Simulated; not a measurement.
# GaPNH (triplet): one geometry, many settings at distance Ga1–N2 = 1.421 Å

Aim: run GaPNH (triplet) at one geometry under a spread of methods and options, and see what each costs and gives.

Method: the settings change from run to run; program: unnamed code, Gaussian basis.

31 further runs of the same task are left out: 6 for a known fault of the program, 1 for a mislabelled method, 21 that didn't finish, 3 set aside as unsound or not needed.

### Step 1. The geometry

The geometry derives from a PBE0/def2-TZVP stationary point (not a proven minimum). One bond is set to the value named and the two fragments are kept rigid. No spin-orbit coupling is included. The filled d shell of Ga may be among the frozen orbitals whatever the setting's name suggests; the logs give the count.

4 atoms, charge 0, spin multiplicity 3.

Atoms are counted from 1 here; the program's logs count them from 0.

Bond lengths: Ga1–N2 1.421 Å, Ga1–H4 1.580 Å, N2–P3 1.530 Å. Angles: N2–Ga1–H4 120.1°, Ga1–N2–P3 169.0°.

### Step 2. BCCD/def2-SVP

Contents of in.yaml:

```yaml
crystal:
  periodic: [false, false, false]
  atoms:
    - {symbol: Ga, position_ang: [-0.000005, -0.359155, 0.854839]}
    - {symbol: N, position_ang: [-0.000042, -0.211465, -0.558466]}
    - {symbol: P, position_ang: [0.000015, -0.346952, -2.082208]}
    - {symbol: H, position_ang: [0.000031, 0.917572, 1.785835]}
basis:
  gaussian: {orbitals: def2-SVP}
magnetization: {spin_polarized: true, initial_magnetization: 2}
hamiltonian: {xc: {name: PBE}}
correlation: {method: bccd, electrons: outside_noble_gas}
scf: {omitted_lower_state_checks: [cluster_reference]}
```

Command:

```
$ dft run in.yaml --threads 1 --pin off --events-out ev --progress --plain --max-ram 2393MiB
```

Standard output, cut to the lines that bear on the results:

```text
Functional definition: PBE
  name "PBE"
  cite "Perdew, Burke & Ernzerhof, Phys. Rev. Lett. 77, 3865 (1996) doi:10.1103/PhysRevLett.77.3865"
  parent pbe
[...]
672 factors; integrals over basis functions are off by at most 1.2e-3 eV
[...]
mean field -63142.90818836 eV, -2320.4590761218 hartree, gradient 5.6e-6 eV, S^2 2.013041; 2 other end points of the search recorded, 0 dependent functions left out
20 core orbitals not correlated: weight in the atoms' cores, before any rotation towards them, 0.802 or more for the frozen orbitals, at most 0.160 for the correlated occupied ones
reference -63086.26988498 eV, -2318.3776568634 hartree; 8, 6 occupied and 41, 43 virtual orbitals, 672 factors
second order -8.99800515 eV of doubles, -0.51229661 eV of singles
cycle   1  -9.19539207 eV  change    3.1e-1 eV  update   1.1e-1
[...]
cycle  14  -9.63051167 eV  change   -9.6e-6 eV  update   1.2e-5
Total energy: -63095.90039664 eV, -2318.7315716393 hartree
Checks for a lower state left out: cluster_reference
```

It took 5.5 s on 1 thread of Arm Neoverse V2, shared host; peak memory 0.26 GiB.

From the report: ⟨S²⟩ of the determinant 2.013 (pure triplet: 2.00); correlation -9.6305 eV; largest double amplitude 0.05.

### Step 3. HF/cc-pVDZ

Contents of in.yaml:

```yaml
crystal:
  periodic: [false, false, false]
  atoms:
    - {symbol: Ga, position_ang: [-0.000005, -0.359155, 0.854839]}
    - {symbol: N, position_ang: [-0.000042, -0.211465, -0.558466]}
    - {symbol: P, position_ang: [0.000015, -0.346952, -2.082208]}
    - {symbol: H, position_ang: [0.000031, 0.917572, 1.785835]}
basis:
  gaussian: {orbitals: cc-pVDZ, fitting: {mean_field: def2-universal-jkfit}}
magnetization: {spin_polarized: false, initial_magnetization: 2}
hamiltonian: {xc: hf}
scf: {lower_state_search: light}
output: {forces: true, orbitals: {seedname: orbitals}}
```

The command is unchanged.

Standard output, cut to the lines that bear on the results:

```text
Functional definition: HF
  name "HF"
  cite "Fock, Z. Phys. 61, 126 (1930) doi:10.1007/BF01340294"
  parent pbe
[...]
489 factors; integrals over basis functions are off by at most 3.8e-1 eV
[...]
mean field -63097.21841362 eV, -2318.7800078697 hartree, gradient 1.1e-5 eV, S^2 2.000000; 5 other end points of the search recorded, 0 dependent functions left out
[...]
reference -63097.21841362 eV, -2318.7800078697 hartree; 28, 26 occupied and 36, 38 virtual orbitals, 489 factors
Total energy: -63097.21841362 eV, -2318.7800078697 hartree
Atom 0 at    -0.000005    -0.359155     0.854839 Å, force     0.000637    -2.087753    26.654622 eV/Å
Atom 1 at    -0.000042    -0.211465    -0.558466 Å, force    -0.000607     2.206376   -26.014899 eV/Å
Atom 2 at     0.000015    -0.346952    -2.082208 Å, force    -0.000033     0.039904    -1.008934 eV/Å
Atom 3 at     0.000031     0.917572     1.785835 Å, force     0.000002    -0.158527     0.369211 eV/Å
Dipole moment:     0.000014    -0.120836    -0.313367 e Å
```

Run time: 2.7 s. Hardware: 1 thread of Arm Neoverse V2, shared host.

### Step 4. BCCD(T) on ROHF/cc-pVDZ

Contents of in.yaml:

```yaml
crystal:
  periodic: [false, false, false]
  atoms:
    - {symbol: Ga, position_ang: [-0.000005, -0.359155, 0.854839]}
    - {symbol: N, position_ang: [-0.000042, -0.211465, -0.558466]}
    - {symbol: P, position_ang: [0.000015, -0.346952, -2.082208]}
    - {symbol: H, position_ang: [0.000031, 0.917572, 1.785835]}
basis:
  gaussian: {orbitals: cc-pVDZ}
magnetization: {spin_polarized: false, initial_magnetization: 2}
correlation: {method: bccd_t, electrons: outside_noble_gas}
accuracy: high
output: {forces: true}
```

Launched as before.

Standard output, cut to the lines that bear on the results:

```text
Functional definition: HF
  name "HF"
  cite "Fock, Z. Phys. 61, 126 (1930) doi:10.1007/BF01340294"
  parent pbe
[...]
1340 factors; integrals over basis functions are off by at most 4.4e-9 eV
[...]
mean field -63097.22239751 eV, -2318.7801542752 hartree, gradient 2.6e-8 eV, S^2 2.000000; 8 other end points of the search recorded, 0 dependent functions left out
[...]
determinant -63097.22239751 eV, -2318.7801542752 hartree, with singles and doubles -63106.38026656 eV, -2319.1166997550 hartree
determinant -63096.54532472 eV, -2318.7552723089 hartree, with singles and doubles -63105.35735849 eV, -2319.0791085770 hartree
determinant -63093.93931198 eV, -2318.6595031071 hartree, with singles and doubles -63102.99025377 eV, -2318.9921190829 hartree
20 core orbitals not correlated: weight in the atoms' cores, before any rotation towards them, 0.701 or more for the frozen orbitals, at most 0.258 for the correlated occupied ones
reference -63097.22239751 eV, -2318.7801542752 hartree; 8, 6 occupied and 36, 38 virtual orbitals, 1340 factors
second order -8.34824868 eV of doubles, -0.11311635 eV of singles
cycle   1  -9.14148791 eV  change    1.6e-2 eV  update   3.0e-2
[...]
cycle  30  -9.15766197 eV  change   5.4e-10 eV  update   1.3e-9
perturbative correction -0.39189863 eV, -0.0144020088 hartree
[...]
Total energy: -63106.77195811 eV, -2319.1310941540 hartree
Atom 0 at    -0.000005    -0.359155     0.854839 Å, force     0.000623    -1.784006    26.265484 eV/Å
Atom 1 at    -0.000042    -0.211465    -0.558466 Å, force    -0.000702     2.356128   -22.380205 eV/Å
Atom 2 at     0.000015    -0.346952    -2.082208 Å, force     0.000080    -0.302711    -4.408064 eV/Å
Atom 3 at     0.000031     0.917572     1.785835 Å, force    -0.000000    -0.269411     0.522785 eV/Å
Dipole moment:     0.000012    -0.124972    -0.009337 e Å
```

It took 34 s on 1 thread of Arm Neoverse V2, shared host; peak memory 0.51 GiB.

From the report: correlation -9.5496 eV; largest double amplitude 0.05.

### Step 5. CISD/def2-SVP

Edit in.yaml of step 4 so:

```diff
@@ -8,6 +8,6 @@
 basis:
-  gaussian: {orbitals: cc-pVDZ}
+  gaussian: {orbitals: def2-SVP}
 magnetization: {spin_polarized: false, initial_magnetization: 2}
-correlation: {method: bccd_t, electrons: outside_noble_gas}
-accuracy: high
+hamiltonian: {pseudopotentials: {relativity: scalar}}
+correlation: {active_space: {ras: {orbitals: [11, 2, 41], electrons: 24, max_holes: 2, max_particles: 2}, fixed_orbitals: true}}
 output: {forces: true}
```

Launched as before.

Standard output, cut to the lines that bear on the results:

```text
Functional definition: HF
  name "HF"
  cite "Fock, Z. Phys. 61, 126 (1930) doi:10.1007/BF01340294"
  parent pbe
[...]
672 factors; integrals over basis functions are off by at most 1.2e-3 eV
[...]
mean field -63517.62301371 eV, -2334.2295919627 hartree, gradient 1.6e-6 eV, S^2 2.000000; 5 other end points of the search recorded, 0 dependent functions left out
reference -63517.62301371 eV, -2334.2295919627 hartree; 28, 26 occupied and 41, 43 virtual orbitals, 672 factors
state -63529.00544376 eV, -2334.6478885516 hartree
[...]
Total energy: -63529.00544376 eV, -2334.6478885516 hartree
Relativity: scalar
Atom 0 at    -0.000005    -0.359155     0.854839 Å, force     0.000585    -1.230587    24.777206 eV/Å
Atom 1 at    -0.000042    -0.211465    -0.558466 Å, force    -0.000576     1.950300   -22.801777 eV/Å
Atom 2 at     0.000015    -0.346952    -2.082208 Å, force    -0.000000    -0.091092    -2.226618 eV/Å
Atom 3 at     0.000031     0.917572     1.785835 Å, force    -0.000008    -0.628621     0.251190 eV/Å
Dipole moment:     0.000013    -0.116092    -0.111486 e Å
```

Wall time 1.8 min (1 thread of Arm Neoverse V2, shared host); peak memory 0.6 GiB.

From the report: 1,703,186 determinants.

### Step 6. The runs in one table

Where basis and cores are those of an earlier UCCSDT(Q)/cc-pVDZ run (-63106.8521 eV), and the state is the same kind, the miss against it is given.

| level | correlated | functions | energy (eV) | from UCCSDT(Q) (meV) | time |
| --- | --- | --- | --- | --- | --- |
| BCCD/def2-SVP (on PBE orbitals) | outside noble gas | 69 | -63095.9004 |  | 5.5 s |
| HF/cc-pVDZ |  | 64 | -63097.2184 | 9633.7 | 2.7 s |
| BCCD(T) on ROHF/cc-pVDZ | outside noble gas | 64 | -63106.7720 | 80.2 | 34 s |
| CISD/def2-SVP (relativity set) | valence | 69 | -63529.0054 |  | 1.8 min |

### Step 7. Results

| quantity | value |
| --- | --- |
| runs | 4 |
| quickest | HF/cc-pVDZ, 2.7 s |
| slowest | CISD/def2-SVP (relativity set), 1.8 min |

Total energies in different bases, with other cores or another treatment of relativity can't be set against each other. CISD/def2-SVP (relativity set) took 40 times as long as HF/cc-pVDZ; the jobs differ in more than the method. Hartree-Fock, CASSCF and CASCI lack dynamic correlation by design.
